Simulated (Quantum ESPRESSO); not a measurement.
MgS (Niningerite), 2 atoms in the cell. It takes space group Fm-3m (No. 225, cubic). Conventional cell: a = 5.203 Å, b = 5.203 Å, c = 5.203 Å, α = 90.00°, β = 90.00°, γ = 90.00°. S (site symmetry m-3m) is surrounded by 6 Mg at 2.60 Å. Mg (site symmetry m-3m) has 6 S at 2.60 Å as nearest neighbours. 

* Program: Quantum ESPRESSO 7.5
* Task: single point
* Functional: PBE0
* Potentials or basis: SG15 PBE 1.2
* Cutoff: 952 eV
* Density cutoff: 3810 eV
* k mesh: 6 × 6 × 6
* Occupations: fixed
* Spin: no spin polarisation
* Ahead: PBEsol
* q mesh for exact exchange: 6 × 6 × 6
* Cutoff for exact exchange: 1904.8 eV
* Mixing beta: 0.5
* Most SCF iterations: 120
* SCF threshold: 1e-07 Ry

Potentials or basis: SG15 PBE 1.2.

The run is started by

```bash
$ OMP_NUM_THREADS=1 mpirun -n 4 pw.x -nk 4 -in pw.in > pw.out
```

Hardware: 4 MPI ranks on Arm Neoverse V1, with other jobs on the host.

Task: How long does it take, and how much memory?

Result: Run time: 5.8 min on 4 MPI ranks on Arm Neoverse V1, on a shared host, peak memory 3.5 GiB a rank. Counts: scf iterations 7, k pools 4, bands 12, k points 16, g dense 18883.
